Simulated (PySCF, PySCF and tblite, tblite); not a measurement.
# C₁₀H₁₄: conformers and averaged spectra, part 3 of 3

PySCF and tblite. Atoms count from 0.

## Step 13: Shieldings, conformer 4: mPW1PW91/6-31G*

The job: settings as JSON, then the geometry in Å.

```
{"job": {"xc": "mPW1PW91", "basis": "6-31G*", "kind": "nmr", "pop": false}, "charge": 0, "multiplicity": 1}
C      2.723212     1.059593     0.330570
C      1.900706    -0.116134     0.844468
C      1.545383    -1.125766    -0.247044
C      0.536163    -0.592060    -1.273376
C     -0.770013    -0.229325    -0.626645
C     -1.130741     1.096859    -0.428634
C     -2.321843     1.421401     0.197125
C     -3.170772     0.420523     0.635474
C     -2.823740    -0.905781     0.439937
C     -1.633347    -1.225913    -0.186370
H      2.997775     1.715881     1.153454
H      3.636127     0.707420    -0.145839
H      2.162012     1.644529    -0.393095
H      0.981459     0.253498     1.304034
H      2.473224    -0.632340     1.619124
H      2.456517    -1.426411    -0.770046
H      1.123213    -2.015550     0.225689
H      0.953497     0.277724    -1.781981
H      0.365853    -1.368952    -2.023355
H     -0.474642     1.885507    -0.769521
H     -2.587297     2.458639     0.343369
H     -4.100486     0.671922     1.124462
H     -3.484028    -1.692411     0.776135
H     -1.369969    -2.263087    -0.340379
```

Output:

```text
coarse grid: 19544 points
cycle   1  E = -389.4263617058  dE =  1.412e+00  |g| = 4.966e-01  |ddm| = 4.493e+00
cycle   2  E = -389.4276490233  dE = -1.287e-03  |g| = 5.071e-01  |ddm| = 1.123e+00
cycle   3  E = -389.4970347556  dE = -6.939e-02  |g| = 3.620e-02  |ddm| = 5.924e-01
cycle   4  E = -389.4971586540  dE = -1.239e-04  |g| = 2.788e-02  |ddm| = 6.680e-02
cycle   5  E = -389.4973505594  dE = -1.919e-04  |g| = 8.707e-03  |ddm| = 3.697e-02
cycle   6  E = -389.4973706768  dE = -2.012e-05  |g| = 2.224e-03  |ddm| = 1.110e-02
cycle   7  E = -389.4973719777  dE = -1.301e-06  |g| = 2.772e-04  |ddm| = 2.538e-03
final grid: 187288 points
cycle   8  E = -389.4083282885  dE = -5.408e-05  |g| = 8.103e-03  |ddm| = 3.878e-02
cycle   9  E = -389.4083274765  dE =  8.120e-07  |g| = 8.478e-03  |ddm| = 1.797e-02
cycle  10  E = -389.4083466892  dE = -1.921e-05  |g| = 7.315e-04  |ddm| = 9.282e-03
cycle  11  E = -389.4083467968  dE = -1.076e-07  |g| = 3.731e-04  |ddm| = 1.186e-03
cycle  12  E = -389.4083468344  dE = -3.761e-08  |g| = 7.810e-05  |ddm| = 4.540e-04
cycle  13  E = -389.4083468359  dE = -1.488e-09  |g| = 2.862e-05  |ddm| = 1.128e-04
cycle  14  E = -389.4083468361  dE = -2.116e-10  |g| = 4.420e-06  |ddm| = 3.416e-05
converged SCF energy = -389.4083468361

GIAO shielding tensors (ppm)
atom      isotropic    diamagn.    paramagn.     s11        s22        s33       span
  0 C      182.275     247.997     -65.722    168.815    183.478    194.531     25.716
  1 C      176.499     245.429     -68.930    169.034    177.851    182.613     13.579
  2 C      162.030     244.463     -82.433    153.221    161.427    171.443     18.222
  3 C      162.158     249.570     -87.412    150.142    153.991    182.341     32.199
  4 C       61.229     252.501    -191.272    -26.246     23.974    185.961    212.207
  5 C       72.219     262.318    -190.100    -23.457     67.777    172.336    195.793
  6 C       74.122     257.381    -183.260    -22.330     60.033    184.663    206.993
  7 C       76.309     256.041    -179.732    -18.505     60.243    187.189    205.694
  8 C       73.273     256.676    -183.404    -23.826     58.504    185.140    208.967
  9 C       74.274     261.950    -187.676    -19.554     62.662    179.714    199.268
 10 H       31.409      30.269       1.140     27.281     28.391     38.555     11.274
 11 H       31.727      30.648       1.079     27.433     29.613     38.134     10.701
 12 H       31.093      31.883      -0.790     26.109     31.842     35.328      9.218
 13 H       31.160      32.856      -1.696     26.563     31.251     35.666      9.103
 14 H       31.105      31.613      -0.507     25.282     30.001     38.033     12.751
 15 H       30.712      31.751      -1.039     26.525     29.152     36.459      9.934
 16 H       30.542      32.329      -1.787     25.469     29.933     36.224     10.755
 17 H       29.740      33.208      -3.468     27.407     28.509     33.306      5.899
 18 H       29.492      31.574      -2.082     25.505     28.124     34.848      9.343
 19 H       25.150      34.203      -9.054     21.592     23.794     30.063      8.471
 20 H       25.095      29.051      -3.956     21.465     25.592     28.228      6.763
 21 H       25.157      26.494      -1.337     21.656     26.162     27.653      5.997
 22 H       24.997      27.892      -2.894     21.369     25.647     27.975      6.607
 23 H       25.110      32.885      -7.774     21.157     23.750     30.424      9.266
```

It took 29 s on 1 thread of Arm Neoverse V1, shared host; peak memory 0.89 GiB.

This run: HOMO -6.71 eV, LUMO 0.27 eV; dipole 0.24 D.

## Step 14: Single-point energy, conformer 4: B3LYP/def2-SVP

Changed since step 13:

```diff
@@ -1,2 +1,2 @@
-{"job": {"xc": "mPW1PW91", "basis": "6-31G*", "kind": "nmr", "pop": false}, "charge": 0, "multiplicity": 1}
+{"job": {"xc": "B3LYP", "basis": "def2-SVP", "kind": "sp"}, "charge": 0, "multiplicity": 1}
 C      2.723212     1.059593     0.330570
```

Output:

```text
coarse grid: 19544 points
cycle   1  E = -389.0647852783  dE =  1.238e+00  |g| = 5.055e-01  |ddm| = 5.831e+00
cycle   2  E = -389.0482632352  dE =  1.652e-02  |g| = 5.799e-01  |ddm| = 1.517e+00
cycle   3  E = -389.1413892717  dE = -9.313e-02  |g| = 4.475e-02  |ddm| = 7.688e-01
cycle   4  E = -389.1415902762  dE = -2.010e-04  |g| = 3.362e-02  |ddm| = 1.014e-01
cycle   5  E = -389.1418678542  dE = -2.776e-04  |g| = 1.146e-02  |ddm| = 5.136e-02
cycle   6  E = -389.1419026452  dE = -3.479e-05  |g| = 3.184e-03  |ddm| = 1.640e-02
cycle   7  E = -389.1419053723  dE = -2.727e-06  |g| = 3.759e-04  |ddm| = 4.243e-03
final grid: 187288 points
cycle   8  E = -389.2236610600  dE = -6.837e-05  |g| = 6.925e-03  |ddm| = 7.145e-02
cycle   9  E = -389.2236569008  dE =  4.159e-06  |g| = 8.006e-03  |ddm| = 1.871e-02
cycle  10  E = -389.2236743316  dE = -1.743e-05  |g| = 7.346e-04  |ddm| = 1.019e-02
cycle  11  E = -389.2236744491  dE = -1.175e-07  |g| = 3.539e-04  |ddm| = 1.368e-03
cycle  12  E = -389.2236744830  dE = -3.388e-08  |g| = 8.457e-05  |ddm| = 4.857e-04
cycle  13  E = -389.2236744848  dE = -1.820e-09  |g| = 2.598e-05  |ddm| = 1.370e-04
cycle  14  E = -389.2236744850  dE = -1.747e-10  |g| = 3.853e-06  |ddm| = 3.618e-05
converged SCF energy = -389.2236744850
```

Wall time 19 s (1 thread of Arm Neoverse V1, shared host); peak memory 0.84 GiB.

In short: HOMO -6.66 eV, LUMO -0.17 eV; dipole 0.29 D.

## Step 15: Shieldings, conformer 5: mPW1PW91/6-31G*

The job: settings as JSON, then the geometry in Å.

```
{"job": {"xc": "mPW1PW91", "basis": "6-31G*", "kind": "nmr", "pop": false}, "charge": 0, "multiplicity": 1}
C     -1.859033    -1.051339     0.658856
C     -2.373390    -0.004684    -0.322706
C     -1.452716     0.215254    -1.525564
C     -0.274286     1.161062    -1.253745
C      0.755630     0.592918    -0.320101
C      1.546208    -0.479427    -0.717529
C      2.491433    -1.016708     0.136601
C      2.666239    -0.484495     1.403084
C      1.892750     0.589979     1.806056
C      0.946092     1.124263     0.949212
H     -0.910288    -0.751382     1.093562
H     -2.576344    -1.194306     1.464453
H     -1.717528    -2.005246     0.154892
H     -2.519994     0.944016     0.198350
H     -3.350406    -0.329260    -0.690540
H     -1.074975    -0.749320    -1.869790
H     -2.040786     0.649139    -2.338494
H      0.208049     1.383337    -2.210328
H     -0.659669     2.099320    -0.848958
H      1.420171    -0.894633    -1.707623
H      3.096757    -1.851497    -0.186482
H      3.404546    -0.903086     2.071193
H      2.025871     1.013575     2.791158
H      0.343933     1.962282     1.272000
```

Output:

```text
coarse grid: 19544 points
cycle   1  E = -389.4233557146  dE =  1.412e+00  |g| = 4.979e-01  |ddm| = 4.489e+00
cycle   2  E = -389.4236674949  dE = -3.118e-04  |g| = 5.123e-01  |ddm| = 1.131e+00
cycle   3  E = -389.4942234983  dE = -7.056e-02  |g| = 4.004e-02  |ddm| = 6.028e-01
cycle   4  E = -389.4943767571  dE = -1.533e-04  |g| = 3.065e-02  |ddm| = 7.411e-02
cycle   5  E = -389.4946096609  dE = -2.329e-04  |g| = 9.385e-03  |ddm| = 4.046e-02
cycle   6  E = -389.4946334649  dE = -2.380e-05  |g| = 2.157e-03  |ddm| = 1.169e-02
cycle   7  E = -389.4946346694  dE = -1.205e-06  |g| = 2.961e-04  |ddm| = 2.430e-03
final grid: 187288 points
cycle   8  E = -389.4056589928  dE = -5.357e-05  |g| = 8.271e-03  |ddm| = 4.307e-02
cycle   9  E = -389.4056579133  dE =  1.080e-06  |g| = 8.720e-03  |ddm| = 1.861e-02
cycle  10  E = -389.4056782075  dE = -2.029e-05  |g| = 8.193e-04  |ddm| = 9.751e-03
cycle  11  E = -389.4056783490  dE = -1.415e-07  |g| = 3.813e-04  |ddm| = 1.295e-03
cycle  12  E = -389.4056783880  dE = -3.904e-08  |g| = 8.277e-05  |ddm| = 4.631e-04
cycle  13  E = -389.4056783897  dE = -1.699e-09  |g| = 2.916e-05  |ddm| = 1.172e-04
cycle  14  E = -389.4056783899  dE = -2.185e-10  |g| = 4.798e-06  |ddm| = 3.464e-05
converged SCF energy = -389.4056783899

GIAO shielding tensors (ppm)
atom      isotropic    diamagn.    paramagn.     s11        s22        s33       span
  0 C      179.137     249.976     -70.839    168.614    178.906    189.890     21.275
  1 C      169.945     241.918     -71.973    160.386    167.950    181.499     21.113
  2 C      162.419     243.543     -81.124    157.417    164.893    164.945      7.528
  3 C      155.954     248.168     -92.214    145.986    155.811    166.066     20.079
  4 C       58.681     252.123    -193.442    -28.583     18.212    186.413    214.996
  5 C       73.956     262.091    -188.135    -19.822     60.295    181.394    201.216
  6 C       73.230     257.133    -183.903    -23.926     58.201    185.416    209.342
  7 C       76.274     256.282    -180.008    -18.236     59.941    187.118    205.354
  8 C       73.553     257.196    -183.643    -22.944     58.804    184.800    207.744
  9 C       72.318     261.562    -189.244    -21.963     67.487    171.431    193.394
 10 H       32.093      33.697      -1.604     24.527     30.773     40.979     16.452
 11 H       31.877      31.434       0.444     27.409     29.041     39.182     11.774
 12 H       32.191      32.378      -0.187     28.959     30.247     37.367      8.408
 13 H       30.928      31.038      -0.110     28.134     29.359     35.292      7.158
 14 H       30.634      30.123       0.511     25.216     29.248     37.437     12.222
 15 H       30.707      31.986      -1.279     27.313     30.118     34.690      7.377
 16 H       30.351      30.507      -0.156     25.588     29.016     36.449     10.861
 17 H       29.202      30.810      -1.608     25.695     27.827     34.082      8.387
 18 H       30.007      32.149      -2.142     26.449     29.594     33.978      7.529
 19 H       25.008      33.219      -8.212     21.422     23.497     30.104      8.683
 20 H       24.977      28.686      -3.709     21.438     25.572     27.922      6.484
 21 H       25.158      26.930      -1.771     21.710     26.147     27.618      5.908
 22 H       25.090      28.657      -3.567     21.587     25.651     28.031      6.445
 23 H       25.104      33.203      -8.098     21.800     23.928     29.585      7.785
```

It took 29 s on 1 thread of Arm Neoverse V1, shared host; peak memory 0.86 GiB.

This run: HOMO -6.65 eV, LUMO 0.24 eV; dipole 0.25 D.

## Step 16: Single-point energy, conformer 5: B3LYP/def2-SVP

Changed since step 15:

```diff
@@ -1,2 +1,2 @@
-{"job": {"xc": "mPW1PW91", "basis": "6-31G*", "kind": "nmr", "pop": false}, "charge": 0, "multiplicity": 1}
+{"job": {"xc": "B3LYP", "basis": "def2-SVP", "kind": "sp"}, "charge": 0, "multiplicity": 1}
 C     -1.859033    -1.051339     0.658856
```

Output:

```text
coarse grid: 19544 points
cycle   1  E = -389.0623581849  dE =  1.238e+00  |g| = 5.065e-01  |ddm| = 5.829e+00
cycle   2  E = -389.0449481025  dE =  1.741e-02  |g| = 5.840e-01  |ddm| = 1.527e+00
cycle   3  E = -389.1390447147  dE = -9.410e-02  |g| = 4.916e-02  |ddm| = 7.829e-01
cycle   4  E = -389.1392992080  dE = -2.545e-04  |g| = 3.634e-02  |ddm| = 1.149e-01
cycle   5  E = -389.1396230459  dE = -3.238e-04  |g| = 1.231e-02  |ddm| = 5.538e-02
cycle   6  E = -389.1396640406  dE = -4.099e-05  |g| = 3.070e-03  |ddm| = 1.750e-02
cycle   7  E = -389.1396665373  dE = -2.497e-06  |g| = 4.150e-04  |ddm| = 4.090e-03
final grid: 187288 points
cycle   8  E = -389.2211126820  dE = -6.985e-05  |g| = 6.969e-03  |ddm| = 8.850e-02
cycle   9  E = -389.2211085292  dE =  4.153e-06  |g| = 8.064e-03  |ddm| = 1.985e-02
cycle  10  E = -389.2211262210  dE = -1.769e-05  |g| = 7.392e-04  |ddm| = 1.063e-02
cycle  11  E = -389.2211263398  dE = -1.188e-07  |g| = 3.492e-04  |ddm| = 1.444e-03
cycle  12  E = -389.2211263721  dE = -3.229e-08  |g| = 9.097e-05  |ddm| = 4.871e-04
cycle  13  E = -389.2211263742  dE = -2.133e-09  |g| = 2.703e-05  |ddm| = 1.457e-04
cycle  14  E = -389.2211263744  dE = -1.867e-10  |g| = 4.532e-06  |ddm| = 3.785e-05
converged SCF energy = -389.2211263744
```

It took 19 s on 1 thread of Arm Neoverse V1, shared host; peak memory 0.81 GiB.

This run: HOMO -6.61 eV, LUMO -0.20 eV; dipole 0.27 D.

## Step 17: Boltzmann average: properties at mPW1PW91/6-31G*

The job: settings as JSON, then the geometry in Å.

```
{"job": {"study": "conf", "smiles": "CCCCc1ccccc1", "search": {"seed": 1700, "n_embed": 150, "ff_keep": 22, "window": 3.0, "nmax": 10, "temps": [220, 260, 298.15, 340, 380], "t_ref": 298.15, "order": 0.0005}, "level": {"nmr": {"xc": "mPW1PW91", "basis": "6-31G*"}, "sp": {"xc": "B3LYP", "basis": "def2-SVP"}}, "kind": "conf"}, "charge": 0, "multiplicity": 1}
C      3.107126    -0.714323     1.093010
C      1.932520    -0.425063     0.166774
C      1.472334     1.025790     0.278567
C      0.295688     1.339822    -0.654536
C     -0.925340     0.546293    -0.286942
C     -1.676513     0.896873     0.828641
C     -2.783405     0.155175     1.198302
C     -3.157115    -0.951863     0.455168
C     -2.418754    -1.308446    -0.659691
C     -1.311130    -0.563863    -1.026470
H      2.828584    -0.532659     2.128907
H      3.423156    -1.750696     0.999568
H      3.952830    -0.074351     0.849248
H      1.100345    -1.086919     0.416514
H      2.225119    -0.633017    -0.865279
H      1.176766     1.228962     1.310276
H      2.306263     1.688097     0.033275
H      0.069059     2.406723    -0.585974
H      0.585886     1.119349    -1.683825
H     -1.391398     1.762240     1.410564
H     -3.357553     0.441595     2.067742
H     -4.021413    -1.532349     0.743010
H     -2.705849    -2.169893    -1.245617
H     -0.738941    -0.847711    -1.898707
```

Output:

```text
conformer  sym    E(xTB)   E(DFT)   G(298.15 K)  weight  dipole/D
    1     C1      0.000    0.000    0.000   0.3679    0.281
    2     Cs      0.156    0.247    0.339   0.2077    0.433
    3     C1      0.657    0.674    0.493   0.1601    0.455
    4     C1      0.536    0.164    0.280   0.2294    0.286
    5     C1      1.083    1.271    1.395   0.0349    0.271

mean shielding (ppm) by class
class atoms           220 K      260 K   298.15 K      340 K      380 K
  0 C  0            180.333    180.369    180.393    180.411    180.423
  1 C  1             172.55    172.497    172.452    172.409    172.374
  2 C  2            159.238    159.228    159.226    159.231    159.239
  3 C  3            158.244    158.258    158.263    158.263    158.261
  4 C  4             60.312     60.269     60.235     60.202     60.176
  5 C  5,9           73.478      73.49     73.498     73.504     73.509
  6 C  6,8           73.708       73.7     73.695     73.689     73.685
  7 C  7             76.448     76.452     76.454     76.456     76.457
  8 H  10,11,12       31.46      31.46     31.461     31.462     31.465
  9 H  13,14         30.994     30.985     30.978     30.971     30.966
 10 H  15,16         30.699     30.697     30.695     30.693     30.691
 11 H  17,18         29.683     29.684     29.684     29.684     29.684
 12 H  19,23         25.158     25.157     25.156     25.155     25.154
 13 H  20,22         25.061     25.061     25.061      25.06      25.06
 14 H  21            25.173     25.173     25.173     25.173     25.174
```

The search (ETKDG and KDG, MMFF94s, GFN2-xTB) embedded 150 structures, kept 5 distinct ones after the force field and 5 after xTB; 5 were carried on (window 3.0 kcal/mol at the search's own energies). Energies: B3LYP/def2-SVP with D3(BJ).

The conformers at 298 K:

```tsv
no.	group	mirror pair	ΔE xTB	ΔE DFT	ΔG	weight (%)	μ (D)	C0–C1–C2–C3 (°)	C1–C2–C3–C4 (°)	C2–C3–C4–C5 (°)	A, B, C (GHz)
1	C1	yes	0.00	0.00	0.00	36.8	0.28	180	64	75	2.50, 0.74, 0.71
2	Cs	no	0.16	0.25	0.34	20.8	0.43	-180	-180	-89	3.62, 0.57, 0.54
3	C1	yes	0.66	0.67	0.49	16.0	0.46	-66	-175	91	3.80, 0.61, 0.56
4	C1	yes	0.54	0.16	0.28	22.9	0.29	-69	-61	106	2.58, 0.82, 0.72
5	C1	yes	1.08	1.27	1.40	3.5	0.27	-82	69	68	2.33, 0.89, 0.84
```

Energies in kcal/mol. ΔG holds xTB vibrations and rotation, symmetry numbers and mirror pairs.

Weights (%) by temperature:

```tsv
no.	220 K	260 K	298 K	340 K	380 K
1	41.9	38.9	36.8	35.0	33.6
4	22.8	22.9	22.9	22.9	22.8
2	21.2	21.0	20.8	20.4	20.1
3	12.3	14.4	16.0	17.4	18.4
5	1.8	2.7	3.5	4.3	5.1
```

Other ways of weighting, at the same temperature:

```tsv
scheme	1	4	2	3	5	mean μ (D)
DFT free energy	37	23	21	16	3	0.34
DFT energy, symmetry counted	40	30	13	13	5	0.32
DFT energy alone	35	27	23	11	4	0.34
xTB energy, symmetry counted	44	18	17	14	7	0.33
xTB free energy	39	13	26	17	5	0.35
lowest conformer only	100	0	0	0	0	0.28
equal weights	20	20	20	20	20	0.34
conformers found from three starts alone	49	30	0	21	0	0.32
```

Shifts against references run at the same level (1H TMS 32.45, 13C TMS 196.0 ppm of shielding), by class of atoms, at 298 K:

```tsv
atoms	environment	no. 1	no. 4	no. 2	average	measured
C4	substituted aromatic carbon	135.3	134.7	136.5	135.7	–
C5, C9	aromatic CH	122.7	122.7	122.0	122.5	–
C6, C8	aromatic CH	122.2	122.3	122.3	122.3	–
C7	aromatic CH	119.6	119.6	119.3	119.5	–
C3	sp3 CH2 on an aromatic ring	38.4	33.8	40.4	37.7	–
C2	sp3 CH2	36.2	33.9	40.1	36.7	–
C1	sp3 CH2	23.2	19.5	26.9	23.5	–
C0	methyl carbon	16.4	13.7	16.6	15.6	–
H20, H22	hydrogen on an aromatic CH	7.39	7.40	7.38	7.39	–
H19, H23	hydrogen on an aromatic CH	7.28	7.32	7.28	7.29	–
H21	hydrogen on an aromatic CH	7.28	7.29	7.26	7.28	–
H17, H18	hydrogen on an sp3 CH2 on an aromatic ring	2.77	2.83	2.70	2.76	2.61
H15, H16	hydrogen on an sp3 CH2	1.74	1.82	1.68	1.75	1.60
H13, H14	hydrogen on an sp3 CH2	1.35	1.32	1.66	1.47	1.34
H10, H11, H12	hydrogen on a methyl carbon	0.91	1.04	1.06	0.99	0.93
```

Measured: solution, not stated per compound (mostly CDCl3 or CCl4); Pretsch, Buehlmann, Badertscher, Structure Determination of Organic Compounds, 4th ed. (2009).

Effective distances for nuclear Overhauser effects, ⟨r⁻⁶⟩^(−1/6) over all pairs of two classes (Å): H20···H21 2.47; H15···H17 2.59; H10···H13 2.60; H13···H15 2.62; H17···H19 2.72; H19···H20 2.75; H10···H15 2.98; H13···H17 2.98.

## Step 18: What came out

This closing draws on all 3 parts.

| quantity | value |
| --- | --- |
| conformers | 5; the first in weight is no. 1 (C1), 37 % at 298 K |
| root-mean-square dipole | 0.35 D |
| averaged 13C shifts (mPW1PW91/6-31G*) | 135.7, 122.5, 122.3, 119.5, 37.7, 36.7, 23.5, 15.6 ppm |
| averaged 1H shifts (mPW1PW91/6-31G*) | 7.39, 7.29, 7.28, 2.76, 1.75, 1.47, 0.99 ppm |

**Reading.** Conformer 1 leads with 37 % at 298 K, and its share goes from 42 % at 220 K to 34 % at 380 K. Among conformers over 5 %, C1 differs by 7.4 ppm, while the average moves by 0.2 ppm from 220 to 380 K. Against 4 measured 1H shifts the average misses by 0.12 ppm, the leading conformer alone by 0.08 ppm. Vibration and solvent are missing from the shifts, so part of that gap is not the functional's.
